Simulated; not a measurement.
## Molecular dynamics of CsBe$_{2}$BO$_{3}$F$_{2}$

The input (input.yaml):

```yaml
accuracy: low
crystal:
  lattice:
    - [-4.527358, -2.613871, 7.445565]
    - [4.527358, -2.613871, 7.445565]
    - [0.0, 5.227742, 7.445565]
  atoms:
    - { symbol: Cs, position: [0.02211756, 0.04996337, -0.02523385] }
    - { symbol: Be, position: [0.80798341, 0.81065194, 0.81596207] }
    - { symbol: Be, position: [0.1633393, 0.20566035, 0.15431639] }
    - { symbol: B, position: [0.49531285, 0.51563134, 0.4938055] }
    - { symbol: O, position: [0.63453554, 0.35620378, 0.50244106] }
    - { symbol: O, position: [0.47251344, 0.66074719, 0.33949335] }
    - { symbol: O, position: [0.34187089, 0.53133252, 0.64793215] }
    - { symbol: F, position: [0.7346587, 0.74364774, 0.71710138] }
    - { symbol: F, position: [0.21691394, 0.29659483, 0.22532468] }
    - { symbol: Cs, position: [0.45507309, 0.53551581, -0.01669274] }
    - { symbol: Be, position: [0.31370134, 0.33889171, 0.78401204] }
    - { symbol: Be, position: [0.68259726, 0.68134645, 0.20949576] }
    - { symbol: B, position: [-0.02639404, 0.0039544, 0.48284926] }
    - { symbol: O, position: [0.12494135, 0.86254905, 0.49686838] }
    - { symbol: O, position: [-0.02183106, 0.1507017, 0.33020467] }
    - { symbol: O, position: [0.81921949, 0.00549387, 0.63911117] }
    - { symbol: F, position: [0.27551551, 0.27713881, 0.67598691] }
    - { symbol: F, position: [0.73053335, 0.76320616, 0.27692808] }
    - { symbol: Cs, position: [0.49089378, -0.00361475, 0.50273004] }
    - { symbol: Be, position: [0.29064127, 0.83021508, 0.29168716] }
    - { symbol: Be, position: [0.68201609, 0.20555302, 0.68402947] }
    - { symbol: B, position: [-0.01349192, 0.50872839, -0.00262485] }
    - { symbol: O, position: [0.12676379, 0.35741466, -0.03133244] }
    - { symbol: O, position: [-0.00311015, 0.67463799, 0.84726451] }
    - { symbol: O, position: [0.83240748, 0.49379756, 0.15829969] }
    - { symbol: F, position: [0.24108514, 0.72806469, 0.23362803] }
    - { symbol: F, position: [0.80522885, 0.23850559, 0.73035376] }
    - { symbol: Cs, position: [-0.0006351, 0.49810077, 0.52034442] }
    - { symbol: Be, position: [0.77681111, 0.30284113, 0.31226821] }
    - { symbol: Be, position: [0.18451096, 0.70436458, 0.67676791] }
    - { symbol: B, position: [0.50373861, 0.00432341, -0.01133353] }
    - { symbol: O, position: [0.6541261, 0.85291758, -0.0108258] }
    - { symbol: O, position: [0.48919456, 0.16603759, 0.85158936] }
    - { symbol: O, position: [0.34033345, 0.00280381, 0.14174324] }
    - { symbol: F, position: [0.68556771, 0.28045608, 0.23640785] }
    - { symbol: F, position: [0.21372717, 0.80850967, 0.75475859] }
basis:
  ecutwfc: 420.0
kpoints:
  mp_grid: { grid: [1, 1, 1] }
hamiltonian:
  xc: pbesol
scf:
  occupations: { method: fermi_dirac, width: 0.05 }
  lower_state_search: "off"
md:
  timestep: 1
  n_steps: 180
  ensemble: nvt_langevin
  temperature: 910.0
  initial_velocities: maxwell_boltzmann
  seed: 403886
  friction: 0.02
```

Run as:

```bash
$ dft run input.yaml --threads 1 --pin off --max-ram 3072MiB --backend cpu --events-out ev --progress --plain --runs-dir out
```

It goes on from the last frame of an earlier run, with new velocities.

Output, in part (step lines):

```
md step     0: t =     0.00 fs  T =   884.7 K  F+E_penalty+E_count = -36857.16367327 eV  E_kin = 4.116931 eV  (10 SCF iters)
md step     1: t =     1.00 fs  T =   922.6 K  F+E_penalty+E_count = -36857.17282150 eV  E_kin = 4.293000 eV  (9 SCF iters)
md step     2: t =     2.00 fs  T =  1000.4 K  F+E_penalty+E_count = -36857.14909627 eV  E_kin = 4.655123 eV  (9 SCF iters)
md step     3: t =     3.00 fs  T =  1018.2 K  F+E_penalty+E_count = -36857.10474691 eV  E_kin = 4.737826 eV  (8 SCF iters)
md step     4: t =     4.00 fs  T =   995.9 K  F+E_penalty+E_count = -36857.03843153 eV  E_kin = 4.634337 eV  (8 SCF iters)
md step     5: t =     5.00 fs  T =   988.4 K  F+E_penalty+E_count = -36856.96455493 eV  E_kin = 4.599407 eV  (7 SCF iters)
md step     6: t =     6.00 fs  T =   953.9 K  F+E_penalty+E_count = -36856.88354412 eV  E_kin = 4.438797 eV  (7 SCF iters)
md step     7: t =     7.00 fs  T =   903.4 K  F+E_penalty+E_count = -36856.77854400 eV  E_kin = 4.203665 eV  (6 SCF iters)
[... lines left out ...]
```

The steps, from the saved trajectory:

```tsv
time (fs)	T (K)	potential energy less start (eV)
0.0	885	0.000
6.0	954	0.280
12.0	904	0.656
18.0	995	0.626
24.0	950	1.191
30.0	873	1.792
36.0	1085	1.435
42.0	873	2.360
48.0	905	2.171
54.0	829	2.488
60.0	924	2.175
66.0	802	1.779
72.0	902	1.231
78.0	906	1.497
84.0	800	2.220
90.0	924	1.808
96.0	997	1.331
102.0	1015	1.383
108.0	1056	1.494
114.0	859	2.245
120.0	837	2.103
126.0	916	2.372
132.0	889	2.028
138.0	866	2.098
144.0	845	1.462
150.0	752	1.606
156.0	823	1.506
162.0	867	1.231
168.0	1053	0.772
174.0	1051	1.038
180.0	1007	1.778
```

The run went to its last step. A run of 0.18 ps of so small a system gives no equilibrium averages. Limits of this set-up: coarse k mesh, low accuracy level.

Mean squared displacements from the first frame to the last, about the centre of mass: Cs 0.08 Å², Be 0.05 Å², B 0.05 Å², O 0.07 Å², F 0.15 Å².

Last frame:

```xyz
36
Lattice="-4.5274 -2.6139 7.4456 4.5274 -2.6139 7.4456 0.0000 5.2277 7.4456" Properties=species:S:1:pos:R:3
Cs 0.003 -0.191 0.200
Be 0.095 -0.155 18.145
Be 0.151 -0.282 4.122
B 0.239 -0.075 11.097
O -1.103 -0.114 10.967
O 0.914 -1.359 11.318
O 0.886 1.085 11.227
F 0.000 -0.057 16.578
F -0.122 0.061 5.630
Cs 0.471 -2.732 7.569
Be 0.196 2.390 10.679
Be 0.218 -2.613 11.939
B 0.199 2.518 3.514
O 3.388 -0.033 11.273
O 0.849 1.192 3.539
O -3.598 1.158 11.008
F 0.155 2.543 9.224
F -0.016 -2.649 13.538
Cs -2.433 1.167 7.212
Be 2.416 -1.226 10.645
Be -1.944 1.183 11.705
B 2.443 -1.433 3.876
O 1.066 -1.400 3.801
O 3.181 2.460 11.441
O -1.252 -2.888 11.212
F 2.273 -1.236 9.094
F -2.179 1.155 13.074
Cs 2.049 1.380 7.422
Be -2.132 -1.359 10.485
Be 2.447 1.095 11.718
B -2.030 -1.267 3.683
O 1.065 -3.885 11.066
O -1.414 2.677 11.133
O -1.357 -0.177 3.534
F -1.835 -1.686 9.139
F 2.477 1.241 13.265
```

Time of the run: 11 min on 1 thread of Intel(R) Xeon(R) Platinum 8375C CPU @ 2.90GHz (Ice Lake), on a shared host, peak memory 0.72 GiB.
